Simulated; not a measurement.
**Rb2MnF4: a trial structure relaxed**

Where does Rb2MnF4 go from the start given, structure listed in a database for this formula (I4/mmm, No. 139)?

Program: an electronic-structure code. Level of theory: DFT PBE, scalar-relativistic, plane waves, PAW. These are calculated values, not measurements.

**What is known from experiment.**

Rb₂MnF₄: magnetic exchange, order and lattice

Rb₂MnF₄ has the tetragonal K₂NiF₄ structure, I4/mmm, with square layers of Mn²⁺ ions of spin 5/2 [1]. The exchange constants below are positive for antiferromagnetic coupling and count each pair once.

Inelastic neutron scattering from a 13.4 g single crystal at 9.5 K gave a nearest-neighbour exchange J = 0.648 ± 0.003 meV, from a linear spin-wave fit to the main dispersion with the anisotropy fixed at 0.0048 [1]. This was judged to agree with an earlier triple-axis neutron result, 0.6544 ± 0.0014 meV [1]. A separate fit to the zone-boundary dispersion alone, with a next-nearest-neighbour term J′ added, gave J = 0.657 ± 0.002 meV [1]. The two fits to the same crystal thus differ by 0.009 meV, more than their stated errors, so the choice of model and data range matters at this level. Because linear spin-wave theory omits quantum renormalisation of the magnon energies, the J in these two fits should exceed the bare Heisenberg exchange by roughly 3%.

Antiferromagnetic order, with moments along c, is quoted as setting in below 38.4 K [1]. The quoted lattice parameters are a = 4.215 Å and c = 13.77 Å [1].

The least certain value is J′ = 0.006 ± 0.003 meV, from the zone-boundary fit [1]. It lies only two standard errors from zero, and earlier work gave 0.012 ± 0.002 meV [1].

Sources

[1] "Two-magnon excitations observed by neutron scattering in the two-dimensional spin-5/2 Heisenberg antiferromagnet Rb2MnF4" (2005, arXiv:cond-mat/0504684)

This is context; the session makes no direct comparison.

## (1) The system as given

The structure is tetragonal, space group I4/mmm (No. 139). The conventional cell has a = 4.227 Å, b = 4.227 Å, c = 13.799 Å, α = 90.00°, β = 90.00°, γ = 90.00°. Rb (site symmetry 4mm) has 9 F at 2.77 to 2.99 Å in its first shell of neighbours. Mn (site symmetry 4/mmm) is surrounded by 6 F at 2.11 Å. Around F (site symmetry 4mm) lie 1 Mn at 2.11 Å and 5 Rb at 2.77 to 2.99 Å. Around F (site symmetry mmm) lie 2 Mn at 2.11 Å and 4 Rb at 2.92 Å.

Structure file:

```
CELL_PARAMETERS angstrom
-2.11349 2.11349 6.89967
2.11349 -2.11349 6.89967
2.11349 2.11349 -6.89967
ATOMIC_POSITIONS crystal
Rb 0.35369 0.35369 0.00000
Rb 0.64631 0.64631 0.00000
Mn 0.00000 0.00000 0.00000
F 0.15275 0.15275 0.00000
F 0.84725 0.84725 0.00000
F 0.50000 0.00000 0.50000
F 0.00000 0.50000 0.50000
```

## (2) Probe: one point at the start

input.yaml reads:

```yaml
crystal:
  lattice:
    - [-2.11349215, 2.11349215, 6.89967366]
    - [2.11349215, -2.11349215, 6.89967366]
    - [2.11349215, 2.11349215, -6.89967366]
  atoms:
    - { symbol: Rb, position: [0.35368921, 0.35368921, 0.0] }
    - { symbol: Rb, position: [0.64631079, 0.64631079, 0.0] }
    - { symbol: Mn, position: [0.0, 0.0, 0.0], spin: 4.0 }
    - { symbol: F, position: [0.15274669, 0.15274669, 0.0] }
    - { symbol: F, position: [0.84725331, 0.84725331, 0.0] }
    - { symbol: F, position: [0.5, 0.0, 0.5] }
    - { symbol: F, position: [0.0, 0.5, 0.5] }
basis:
  ecutwfc: 420
kpoints:
  mp_grid: { grid: [6, 6, 6] }
hamiltonian:
  xc: pbe
scf:
  occupations: { method: gaussian, width: 0.1 }
  lower_state_search: "off"
output:
  forces: true
  stress: true
  eigenvalues: true
  populations: true
magnetization:
  spin_polarized: true
```

Started as:

```bash
$ dft run input.yaml --threads 1 --pin off --max-ram 2560MiB --backend cpu --events-out ev --progress --plain --runs-dir out
```

Log, cut to the lines that bear on the results:

```text
[...]
SCF converged after 15 iterations
Magnetization: 5.0000 μB (33.0000 up, 28.0000 down)
Absolute magnetization: 5.0111 μB (∫|ρ↑−ρ↓|, with the PAW one-centre terms)
Spin contamination: 0.0037 ħ² per cell (⟨S²⟩ above its minimum at these occupations)
[...]
Free energy (F): -13673.989943 eV
[...]
E sigma→0 (E₀):  -13673.989943 eV
Fermi energy:    7.834245 eV
[...]
--- Forces (eV/Å), atoms counted from 1 ---
  atom   1  Rb     0.00000000     0.00000000    -0.06712478
  atom   2  Rb     0.00000000    -0.00000000     0.06712478
  atom   3  Mn     0.00000000     0.00000000     0.00000000
  atom   4  F      0.00000000    -0.00000000     0.10108933
  atom   5  F      0.00000000     0.00000000    -0.10108933
  atom   6  F      0.00000000     0.00000000    -0.00000000
  atom   7  F      0.00000000     0.00000000     0.00000000
[...]
--- Stress (GPa, compression-positive) ---
        2.639774       0.000000      -0.000000
        0.000000       2.639774      -0.000000
        0.000000       0.000000       2.578605
  P = ⅓ Tr σ = 2.6194 GPa (26.194 kbar)
--- Band table (eV; the first three rows and the last of 60) ---
[...]
--- Löwdin populations: 7 sites ---
  site symbol       q [e]    m [muB]
     0     Rb      8.1434     0.0024
     1     Rb      8.1434     0.0024
     2     Mn     13.6508     4.6967
     3      F      7.7243     0.0521
     4      F      7.7243     0.0521
     5      F      7.6840     0.0869
     6      F      7.6840     0.0869
  spilling = 0.004033 (of n_electrons = 61.000000)
```

Wall time 25 s (1 thread of Intel Xeon Platinum 8259CL at 2.50GHz (Skylake/Cascade Lake), shared host); peak memory 0.54 GiB.

Site by site:

```csv
atom,moment in the atom's sphere (μB),Löwdin electrons
Rb1,0.00,8.14
Rb2,0.00,8.14
Mn3,4.16,13.65
F4,0.04,7.72
F5,0.04,7.72
F6,0.08,7.68
F7,0.08,7.68
```

The Löwdin counts miss 0.25 of the 61 electrons, which the atomic orbitals do not span, so they are no charges.

The probe gives pressure 2.6 GPa, largest force 0.10 eV/Å, gap on this mesh 1.52 eV. By this gap the next run takes a mesh of 10×10×10 and a smearing of 0.02 eV.

(Continued in part 2 of 3.)
